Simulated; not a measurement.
# Ti2C: a frozen normal mode

Aim: for Ti2C, freeze in mode 15 at growing amplitude.

Method: DFT PBEsol, scalar-relativistic, plane waves, PAW.

5 further runs of the same task are left out: 1 that didn't finish, 4 set aside as unsound or not needed. Runs told in other sessions of the task aren't counted.

## (1) Starting point

It takes space group R-3m (No. 166, trigonal). Conventional cell: a = 3.053 Å, b = 3.053 Å, c = 14.318 Å, α = 90.00°, β = 90.00°, γ = 120.00°. Around Ti (site symmetry 3m) lie 3 C at 2.10 Å. C (site symmetry -3m) has 6 Ti at 2.10 Å in its first shell of neighbours.

Structure file:

```xyz
6
Lattice="1.5264 -2.6438 0.0000 3.0528 0.0000 0.0000 1.5264 -0.8813 9.5455" Properties=species:S:1:pos:R:3 pbc="T T T"
Ti    4.5792   -2.6438    3.5197
Ti    3.0528   -1.7625    8.2924
Ti    3.0528   -1.7625    1.2531
Ti    1.5264   -0.8813    6.0258
C     4.5792   -2.6438    7.1591
C     1.5264   -0.8813    2.3864
```

It goes back to an entry of the Materials Project, which need not be the stable form.

It is built from the cell relaxed beforehand with the same method (12.84 Å³/atom).

## (2) The reference cell

The cell is repeated 2 times, 6 atoms in all. The reference gives a free energy of -10393.2300 eV, pressure 0.03 GPa, largest force 0.001 eV/Å and gap on the mesh none (metal). It was computed beforehand with the settings of the runs below.

## (3) The scan: a frozen normal mode

Mode 15 of the phonon run on this cell, counted from the lowest, is frozen in: each atom moves by x times its row below, so x is the largest displacement.

```
atom      ux      uy     uz
 Ti1   0.088   0.088  0.000
 Ti2  -0.088  -0.088  0.000
 Ti3   0.088   0.088  0.000
 Ti4  -0.088  -0.088  0.000
  C5   0.707   0.707  0.000
  C6  -0.707  -0.707  0.000
```

## (4) Point x = -0.200 Å

The input, input.yaml:

```yaml
crystal:
  lattice:
    - [1.5264035952, -2.6438085797, 0.0]
    - [3.0528071904, 0.0, 0.0]
    - [1.5264035952, -0.8812695266, 9.5454858771]
  atoms:
    - { symbol: Ti, position: [0.8837464926, 0.8679994153, 0.368727016] }
    - { symbol: Ti, position: [0.3704354967, 0.386182574, 0.868727016] }
    - { symbol: Ti, position: [0.6295645033, 0.613817426, 0.131272984] }
    - { symbol: Ti, position: [0.1162535074, 0.1320005847, 0.631272984] }
    - { symbol: C, position: [0.8034915263, 0.6769292162, 0.75] }
    - { symbol: C, position: [0.1965084737, 0.3230707838, 0.25] }
basis:
  ecutwfc: 420
kpoints:
  mp_grid: { grid: [18, 18, 18] }
hamiltonian:
  xc: pbesol
scf:
  occupations: { method: gaussian, width: 0.15 }
output:
  forces: true
  stress: true
  eigenvalues: true
```

The run is started by

```
$ dft run input.yaml --threads 2 --pin off --max-ram 5120MiB --backend cpu --events-out ev --progress --plain --runs-dir out
```

Output:

```text
Warning: RAYON_NUM_THREADS=2 ignored (pool sized by the plan → 2); use --threads N
Engine: dft, x86_64-unknown-linux-gnu
Pseudopotentials: kind: paw
Pseudopotential: Ti, paw, valence charge 12, recommended cutoff 420 eV (normal), Ti.paw
Pseudopotential: C, paw, valence charge 4, recommended cutoff 420 eV (normal), C.paw
Functional definition: PBEsol
  exchange = pbesol_x
  correlation = pbesol_c
Crystal: 6 atoms, lattice volume = 77.042 Å³
Basis set: ecut = 420 eV, 1483 PW (Γ), exchange–correlation on 48×48×144 points (8 copies of the dense FFT grid, shifted against one another)
Bands: 34, of which v1, the nominal top of the filled ones, is band 28 counted from 1 (27 counted from 0)
Symmetry: 2 space group operations
Space group: P-1 (ITA 2), of the structure as read, at distance tolerance 4.3e-5 Å
k-points: 2920 of 5832
Non-local potential: Ti, projectors of the file, l = 0: 3, l = 1: 2, l = 2: 3, l = 3: 1
Non-local potential: C, projectors of the file, l = 0: 2, l = 1: 2, l = 2: 1
PAW form: soft (Blöchl's): semilocal exchange-correlation on the pseudo side does not see the compensation charge
PAW frozen core: Ti, regenerated for the run's functional, and the local potential with it (the file was generated under x = pbe(κ = 0.804, μ = 0.2195149727645171), c = pbe(β = 0.06672455060314922))
PAW frozen core: C, regenerated for the run's functional, and the local potential with it (the file was generated under x = pbe(κ = 0.804, μ = 0.2195149727645171), c = pbe(β = 0.06672455060314922))
PAW one-centre angular grid: Ti, 590 points (default); XC on 64 Gauss nodes
PAW one-centre angular grid: C, 110 points (default); XC on 64 Gauss nodes
Initial density: superposition of atomic densities (neutral atoms: chi_scale 0, normalization atom), corrected by the library's trained network
Initial wavefunctions: pseudopotential atomic-orbital guess
Functional: x = pbesol(κ = 0.804, μ = 0.12345679012345678), c = pbesol(β = 0.046)
SCF iter   1: F=—  HF=-10392.403411 eV  |F-HF|=—  |Δ(HF+E_count)|=         —  Δρ=9.37e-3  dr2=5.21e-2  ethr=1.77e-3  ⟨swp⟩=4.3  Hψ=386046  notcnv=0
preconditioner: auto → Kerker (q_TF=auto, 2.587 Å⁻¹)  [metal: Δε(μ)=0.000 eV  Ē_g=5.156 eV  σ=0.150 eV  W_gap=0.00  n_scr=24 (ndim 8)  ℏωp=20.7 eV  f_vac=0.000  D(μ)=3.87/eV (n_scr^D=44)]
SCF iter   2: F=—  HF=-10392.389434 eV  |F-HF|=—  |Δ(HF+E_count)|=   1.40e-2  Δρ=4.94e-3  dr2=1.85e-2  ethr=9.30e-5  ⟨swp⟩=1.0  Hψ=122643  notcnv=0
SCF iter   3: F=—  HF=-10392.384366 eV  |F-HF|=—  |Δ(HF+E_count)|=   5.07e-3  Δρ=8.81e-4  dr2=1.47e-3  ethr=3.31e-5  ⟨swp⟩=2.0  Hψ=129297  notcnv=0
SCF iter   4: F=—  HF=-10392.384060 eV  |F-HF|=—  |Δ(HF+E_count)|=   3.06e-4  Δρ=3.49e-4  dr2=1.15e-4  ethr=2.63e-6  ⟨swp⟩=2.0  Hψ=133129  notcnv=0
SCF iter   5: F=—  HF=-10392.384031 eV  |F-HF|=—  |Δ(HF+E_count)|=   2.97e-5  Δρ=8.67e-5  dr2=7.51e-6  ethr=2.05e-7  ⟨swp⟩=2.0  Hψ=134862  notcnv=0
SCF iter   6: F=—  HF=-10392.384030 eV  |F-HF|=—  |Δ(HF+E_count)|=   6.76e-7  Δρ=2.44e-5  dr2=4.88e-7  ethr=1.34e-8  ⟨swp⟩=2.0  Hψ=130465  notcnv=0  defer=33
SCF iter   7: F=-10392.384030 eV  HF=-10392.384030 eV  |F-HF|=2.52e-8  |Δ(HF+E_count)|=   1.17e-7  Δρ=8.09e-6  dr2=4.97e-8  ethr=1.79e-10  ⟨swp⟩=6.2  Hψ=385263  notcnv=0
SCF 1 converged in 7 iterations: F = -10392.384030 eV  dr2 = 4.97e-8
SCF converged after 7 iterations
Free energy (F): -10392.384030 eV
Harris-Foulkes:  -10392.384030 eV  (|F-HF|=2.52e-8)
Internal energy: -10392.338383 eV  (E = F + TS)
E sigma→0 (E₀):  -10392.361206 eV
Entropy (-TS):   -0.045647 eV (-7.608 meV/atom)
Fermi energy:    13.623584 eV
--- Per-component energies (eV) ---
  E_band       = -564.902021
  E_kinetic    = 1275.534270
  E_local      = -3487.743523  (includes V_loc(G=0)·N_el)
  E_nonlocal   = 86.708122
  E_hartree    = 1432.470347
  E_xc         = -487.473813
  E_vxc        = -611.688989  (∫ρ·V_xc dr)
  E_paw        = -4278.750607  (= ΣΔE_a)
  E_vpaw       = -692.655890  (= ΣTr[D̂ρ^β])
  E_aug_tail   = 0.000474  (compensation charges beyond the density's cutoff)
  E_ewald      = -4933.683391
  E_core_change = 0.599738  (= ΣΔE_core)
  E_smearing   = -0.045647  (= −TS)
  E_closure    = 0.000000  (closes the sum)
  Σ components = -10392.384030   (vs F -10392.384030, Δ=0.00e0)
--- Forces (eV/Å), atoms counted from 1 ---
  atom   1  Ti     1.67241495     1.32330154     0.58250333
  atom   2  Ti    -0.96915789    -1.32341248     0.50135078
  atom   3  Ti     0.96915789     1.32341248    -0.50135078
  atom   4  Ti    -1.67241495    -1.32330154    -0.58250333
  atom   5  C      2.65628525     2.66141212     0.07485071
  atom   6  C     -2.65628525    -2.66141212    -0.07485071
  max |Σ_I F_I| component: 0.00e0 eV/Å
--- Stress (GPa, compression-positive) ---
        3.662978       0.347649       3.247582
        0.347649       3.638444       0.027034
        3.247581       0.027034       4.750164
  P = ⅓ Tr σ = 4.0172 GPa (40.172 kbar)
--- Band table (eV; the first three rows and the last of 2920) ---
  k-point 0: bands = ["-42.7840", "-42.7513", "-42.6998", "-42.6666", "-19.5160", "-19.3178", "-19.0904", "-18.9694", "-18.9585", "-18.9408", "-18.9318", "-18.8936", "-18.8857", "-18.8856", "-18.8618", "-18.8576", "2.2116", "2.5002", "7.8410", "8.6097", "10.9614", "11.0067", "11.0392", "11.0771", "11.7160", "12.6734", "13.7246", "14.1249", "14.1517", "14.3785", "14.4643", "14.6039", "15.2331", "15.2768"]
  k-point 1: bands = ["-42.7839", "-42.7517", "-42.6994", "-42.6668", "-19.5150", "-19.3206", "-19.0875", "-18.9694", "-18.9584", "-18.9410", "-18.9321", "-18.8935", "-18.8865", "-18.8851", "-18.8620", "-18.8580", "2.2137", "2.4978", "7.8464", "8.6030", "10.9621", "11.0069", "11.0405", "11.0762", "11.7215", "12.6622", "13.7349", "14.1268", "14.1535", "14.3780", "14.4619", "14.5988", "15.2105", "15.2774"]
  k-point 2: bands = ["-42.7833", "-42.7528", "-42.6983", "-42.6673", "-19.5120", "-19.3287", "-19.0792", "-18.9691", "-18.9581", "-18.9414", "-18.9329", "-18.8937", "-18.8879", "-18.8846", "-18.8626", "-18.8589", "2.2197", "2.4908", "7.8624", "8.5836", "10.9642", "11.0074", "11.0439", "11.0736", "11.7380", "12.6299", "13.7646", "14.1325", "14.1589", "14.3762", "14.4547", "14.5838", "15.1707", "15.2592"]
  k-point 2919: bands = ["-42.6928", "-42.6883", "-42.6615", "-42.6556", "-19.4342", "-19.4277", "-19.3521", "-19.3428", "-19.1068", "-19.1022", "-19.0645", "-19.0586", "-18.9935", "-18.9852", "-18.9301", "-18.9265", "3.7219", "3.7287", "8.6344", "8.6564", "10.5460", "10.6242", "10.7215", "10.7919", "12.4553", "12.4705", "12.6921", "12.7092", "14.0669", "14.1156", "15.6652", "15.7693", "16.2758", "16.3069"]
```

It took 2.9 min on 2 threads of Intel Xeon at 2.70GHz, shared host; peak memory 4.7 GiB.

(Continued in part 2 of 2.)
